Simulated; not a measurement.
**TiAl2: a line through an energy map**

Aim: follow the energy of TiAl₂ (Cmmm, No. 65; 6 atoms in the cell) along one coordinate, stretch along c over the lengths across it, with the other held at volume per atom = 13.30 Å³.

Computed with an electronic-structure code (DFT LDA, scalar-relativistic, plane waves, PAW, unless a step's input says otherwise).

18 further runs of the same task are left out: 1 for a known fault of the program, 17 set aside as unsound or not needed.

## (1) The structure to begin with

Symmetry: Cmmm, No. 65, orthorhombic system. Conventional cell: a = 3.863 Å, b = 11.946 Å, c = 3.931 Å, α = 90.00°, β = 90.00°, γ = 90.00°. Ti (site symmetry m2m) is surrounded by 10 Al at 2.68 to 2.83 Å and 2 Ti at 2.96 Å. Around Al (site symmetry mmm) lie 4 Ti at 2.68 Å and 8 Al at 2.76 to 2.85 Å. Around Al (site symmetry m2m) lie 6 Al at 2.67 to 2.85 Å and 6 Ti at 2.76 to 2.83 Å. Al (site symmetry mmm) has 4 Ti at 2.71 Å and 8 Al at 2.76 to 2.83 Å as nearest neighbours.

Structure file:

```cif
data_structure
_symmetry_space_group_name_H-M 'Cmmm'
_symmetry_Int_Tables_number 65
_cell_length_a 3.8635
_cell_length_b 11.9463
_cell_length_c 3.9311
_cell_angle_alpha 90.000
_cell_angle_beta 90.000
_cell_angle_gamma 90.000
_cell_volume 181.44
loop_
_atom_site_label
_atom_site_type_symbol
_atom_site_symmetry_multiplicity
_atom_site_Wyckoff_symbol
_atom_site_fract_x
_atom_site_fract_y
_atom_site_fract_z
_atom_site_occupancy
Ti1 Ti 4 i 0.50000 0.84394 0.00000 1
Al1 Al 2 a 0.00000 0.00000 0.00000 1
Al2 Al 4 j 0.50000 0.67302 0.50000 1
Al3 Al 2 c 0.50000 0.00000 0.50000 1
```

It is the result of an earlier relaxation at this level (volume 15.12 Å³/atom; gap on the mesh: none (metal)).

## (2) What is varied

The energy is mapped over volume and the cell's shape.

First coordinate, volume per atom: 7 values from 13.30 to 16.93 Å³. Second coordinate, stretch along c over the lengths across it, relative to the relaxed cell: 7 values from 0.923 to 1.083.

Nothing else is relaxed (fractional coordinates fixed). Energies count from the relaxed crystal. Points are written as (first, second).

## (3) Point (13.30 Å³, 0.923)

The input, input.yaml:

```yaml
crystal:
  lattice:
    - [1.9012479005, -5.8788627606, 0.0]
    - [1.9012479005, 5.8788627606, 0.0]
    - [0.0, 0.0, 3.5711168772]
  atoms:
    - { symbol: Ti, position: [0.6560576955, 0.3439423045, 0.0] }
    - { symbol: Ti, position: [0.3439423045, 0.6560576955, 0.0] }
    - { symbol: Al, position: [0.0, 0.0, 0.0] }
    - { symbol: Al, position: [0.8269820961, 0.1730179039, 0.5] }
    - { symbol: Al, position: [0.1730179039, 0.8269820961, 0.5] }
    - { symbol: Al, position: [0.5, 0.5, 0.5] }
basis:
  ecutwfc: 520.0
kpoints:
  mp_grid: { grid: [12, 12, 12] }
hamiltonian:
  xc: lda
  pseudopotentials: { kind: paw, paw: { folder: soft_1 } }
scf:
  occupations: { method: gaussian, width: 0.15 }
output:
  forces: true
  stress: true
  eigenvalues: true
```

Run with:

```
dft run input.yaml --threads 4 --pin off --max-ram 8192MiB --backend cpu --events-out ev --progress --plain --runs-dir out
```

What it wrote, cut to the lines that bear on the results:

```text
Warning: <dir> the record states the generating functional pbe (its physics header spells it `PBE`), which answers neither for hamiltonian.xc's functional nor for the lda family's — results may be inconsistent (PPs are generated against a specific XC)
[...]
Warning: RAYON_NUM_THREADS=4 ignored (pool sized by the plan → 4); use --threads N
[...]
Pseudopotentials: kind: paw
Pseudopotential: Ti, paw, valence charge 12, recommended cutoff 420 eV (normal), <dir>
Pseudopotential: Al, paw, valence charge 3, recommended cutoff 420 eV (normal), <dir>
Functional definition: SPW92
[...]
Crystal: 6 atoms, lattice volume = 79.830 Å³
Basis set: ecut = 520 eV, 2155 PW (Γ)
Bands: 24, of which v1, the nominal top of the filled ones, is band 18 counted from 1 (17 counted from 0)
Symmetry: 8 space group operations
Space group: Cmmm (ITA 65), of the structure as read, at distance tolerance 4.3e-5 Å
k-points: 301 of 1728
[...]
SCF iter   1: F=—  HF=-6954.915028 eV  |F-HF|=—  |Δ(HF+E_count)|=         —  Δρ=3.65e-2  dr2=1.56e0  ethr=3.10e-3  ⟨swp⟩=5.9  Hψ=32441  notcnv=0
[...]
SCF iter   7: F=-6954.080414 eV  HF=-6954.080414 eV  |F-HF|=1.53e-8  |Δ(HF+E_count)|=   1.53e-7  Δρ=5.27e-6  dr2=1.81e-8  ethr=2.78e-10  ⟨swp⟩=8.3  Hψ=31543  notcnv=0
[...]
SCF converged after 7 iterations
Free energy (F): -6954.080414 eV
[...]
E sigma→0 (E₀):  -6954.064923 eV
Entropy (-TS):   -0.030982 eV (-5.164 meV/atom)
Fermi energy:    12.338940 eV
[...]
--- Forces (eV/Å), atoms counted from 1 ---
  atom   1  Ti     0.00000000     0.05277765     0.00000000
  atom   2  Ti     0.00000000    -0.05277765     0.00000000
  atom   3  Al     0.00000000     0.00000000     0.00000000
  atom   4  Al     0.00000000    -0.07555348     0.00000000
  atom   5  Al     0.00000000     0.07555348     0.00000000
  atom   6  Al     0.00000000     0.00000000     0.00000000
[...]
--- Stress (GPa, compression-positive) ---
       16.639129       0.000000       0.000000
        0.000000      15.560817       0.000000
        0.000000       0.000000      27.473763
  P = ⅓ Tr σ = 19.8912 GPa (198.912 kbar)
--- Band table (eV; the first three rows and the last of 301) ---
  k-point 0: bands = ["-43.3401", "-43.2947", "-20.0795", "-20.0440", "-20.0262", "-19.9790", "-19.9091", "-19.8483", "1.4179", "5.7327", "5.7862", "9.9642", "10.1363", "10.1431", "10.9180", "11.4184", "11.4776", "12.4369", "12.7931", "13.1408", "13.1835", "13.2103", "13.4825", "15.7048"]
[...]
```

Run time: 15 s. Hardware: 4 threads of Arm Neoverse V1, shared host; peak memory 0.83 GiB.

That is 127 meV/atom from the zero.

## (4) Grid point (13.30 Å³, 0.948)

input.yaml, as its differences from that of step 3:

```diff
@@ -2,5 +2,5 @@
   lattice:
-    - [1.9012479005, -5.8788627606, 0.0]
-    - [1.9012479005, 5.8788627606, 0.0]
-    - [0.0, 0.0, 3.5711168772]
+    - [1.8843859988, -5.8267239489, 0.0]
+    - [1.8843859988, 5.8267239489, 0.0]
+    - [0.0, 0.0, 3.6353131025]
   atoms:
```

Run with:

```
dft run input.yaml --threads 4 --pin off --max-ram 8192MiB --backend cpu --events-out ev --progress --plain --runs-dir out
```

What it wrote, cut to the lines that bear on the results:

```text
Warning: <dir> the record states the generating functional pbe (its physics header spells it `PBE`), which answers neither for hamiltonian.xc's functional nor for the lda family's — results may be inconsistent (PPs are generated against a specific XC)
[...]
Warning: RAYON_NUM_THREADS=4 ignored (pool sized by the plan → 4); use --threads N
[...]
[... 4 set-up lines as earlier in the session ...]
[...]
Crystal: 6 atoms, lattice volume = 79.830 Å³
Basis set: ecut = 520 eV, 2151 PW (Γ)
Bands: 24, of which v1, the nominal top of the filled ones, is band 18 counted from 1 (17 counted from 0)
[... 2 set-up lines as earlier in the session ...]
k-points: 301 of 1728
[...]
SCF iter   1: F=—  HF=-6955.004786 eV  |F-HF|=—  |Δ(HF+E_count)|=         —  Δρ=3.68e-2  dr2=1.54e0  ethr=3.10e-3  ⟨swp⟩=5.9  Hψ=32503  notcnv=0
[...]
SCF iter   7: F=-6954.166579 eV  HF=-6954.166579 eV  |F-HF|=1.53e-8  |Δ(HF+E_count)|=   1.39e-7  Δρ=5.32e-6  dr2=1.85e-8  ethr=2.78e-10  ⟨swp⟩=8.4  Hψ=31425  notcnv=0
[...]
SCF converged after 7 iterations
Free energy (F): -6954.166579 eV
[...]
E sigma→0 (E₀):  -6954.152156 eV
Entropy (-TS):   -0.028846 eV (-4.808 meV/atom)
Fermi energy:    12.316085 eV
[...]
--- Forces (eV/Å), atoms counted from 1 ---
  atom   1  Ti     0.00000000     0.00585397     0.00000000
  atom   2  Ti     0.00000000    -0.00585397    -0.00000000
  atom   3  Al     0.00000000     0.00000000     0.00000000
  atom   4  Al     0.00000000    -0.12278803     0.00000000
  atom   5  Al     0.00000000     0.12278803     0.00000000
  atom   6  Al     0.00000000    -0.00000000     0.00000000
[...]
--- Stress (GPa, compression-positive) ---
       17.577606       0.000000       0.000000
        0.000000      16.937565       0.000000
        0.000000       0.000000      25.166519
  P = ⅓ Tr σ = 19.8939 GPa (198.939 kbar)
--- Band table (eV; the first three rows and the last of 301) ---
[... band rows left out ...]
[...]
```

Wall time 15 s (4 threads of Arm Neoverse V1, shared host); peak memory 0.83 GiB.

That is 113 meV/atom from the zero.

## (5) Point (13.30 Å³, 0.974)

input.yaml, as its differences from that of step 4:

```diff
@@ -2,5 +2,5 @@
   lattice:
-    - [1.8843859988, -5.8267239489, 0.0]
-    - [1.8843859988, 5.8267239489, 0.0]
-    - [0.0, 0.0, 3.6353131025]
+    - [1.8677229678, -5.7752000669, 0.0]
+    - [1.8677229678, 5.7752000669, 0.0]
+    - [0.0, 0.0, 3.7004678924]
   atoms:
@@ -25 +25,5 @@
   eigenvalues: true
+  write_density: true
+  write_potential: true
+  elf: true
+  volumetric_format: npy
```

Run with:

```
dft run input.yaml --threads 4 --pin off --max-ram 8192MiB --backend cpu --events-out ev --progress --plain --runs-dir out
```

What it wrote, cut to the lines that bear on the results:

```text
[...]
SCF converged after 7 iterations
Free energy (F): -6954.218599 eV
[...]
E sigma→0 (E₀):  -6954.205329 eV
Entropy (-TS):   -0.026540 eV (-4.423 meV/atom)
Fermi energy:    12.304811 eV
[...]
--- Forces (eV/Å), atoms counted from 1 ---
  atom   1  Ti     0.00000000    -0.05548686    -0.00000000
  atom   2  Ti     0.00000000     0.05548686     0.00000000
  atom   3  Al    -0.00000000     0.00000000     0.00000000
  atom   4  Al     0.00000000    -0.16880658     0.00000000
  atom   5  Al     0.00000000     0.16880658     0.00000000
  atom   6  Al     0.00000000     0.00000000     0.00000000
[...]
--- Stress (GPa, compression-positive) ---
       18.801980       0.000000       0.000000
        0.000000      18.567115       0.000000
        0.000000       0.000000      22.427923
  P = ⅓ Tr σ = 19.9323 GPa (199.323 kbar)
--- Band table (eV; the first three rows and the last of 301) ---
  k-point 0: bands = ["-43.3582", "-43.3031", "-20.0989", "-20.0748", "-20.0475", "-20.0181", "-19.8923", "-19.8320", "1.4184", "5.8398", "5.8694", "9.8755", "10.1816", "10.4429", "10.4879", "11.5674", "11.6391", "11.8870", "12.7043", "13.0411", "13.3062", "13.4283", "13.4411", "15.7813"]
[...]
```

Wall time 20 s (4 threads of Arm Neoverse V1, shared host); peak memory 0.83 GiB.

Axes a, b and c in the maps are those of this run's conventional cell (a, b, c = 3.735, 11.550, 3.700 Å).

Density in a lattice plane of the grid's cell (edges 11.55 and 3.70 Å, at 0.000 of the third edge), which holds Ti and Al.

Ten even steps from '0' (0.06 e/Å³) to '9' (11.78 e/Å³):
```
000000002100000120000000
000000000000000000000000
000000000000000000000000
000000000000000000000000
000000002100000120000000
000000029600000692000000
```
Columns run along the first of these edges and rows up along the second, over one cell in 24 and 6 even steps from the bottom left corner. Atoms in the plane (fractional): Ti at (0.34, 0.00), Ti at (0.66, 0.00), Al at (0.00, 0.00), Al at (0.17, 0.50), Al at (0.83, 0.50), Al at (0.50, 0.50).

ELF in the same plane.

Ten even steps from '0' (0.02) to '9' (0.90):
```
047777237514741573277774
346524521254245212542564
124070454670707645407042
346524521254245212542564
047777237514741573277774
906654066721412766045660
```
Columns run along the first of these edges and rows up along the second, over one cell in 24 and 6 even steps from the bottom left corner. Atoms in the plane (fractional): Ti at (0.34, 0.00), Ti at (0.66, 0.00), Al at (0.00, 0.00), Al at (0.17, 0.50), Al at (0.83, 0.50), Al at (0.50, 0.50).

Both are smooth fields of the valence electrons: close to the nuclei they are not physical.

Maxima of ELF outside the ion cores: 0.75 on the Al–Al line, 1.3 Å from Al; 0.71 beside Al, off the lines to its neighbours, 1.1 Å from Al.

That is 104 meV/atom from the zero.

[end of part 1 of 2]
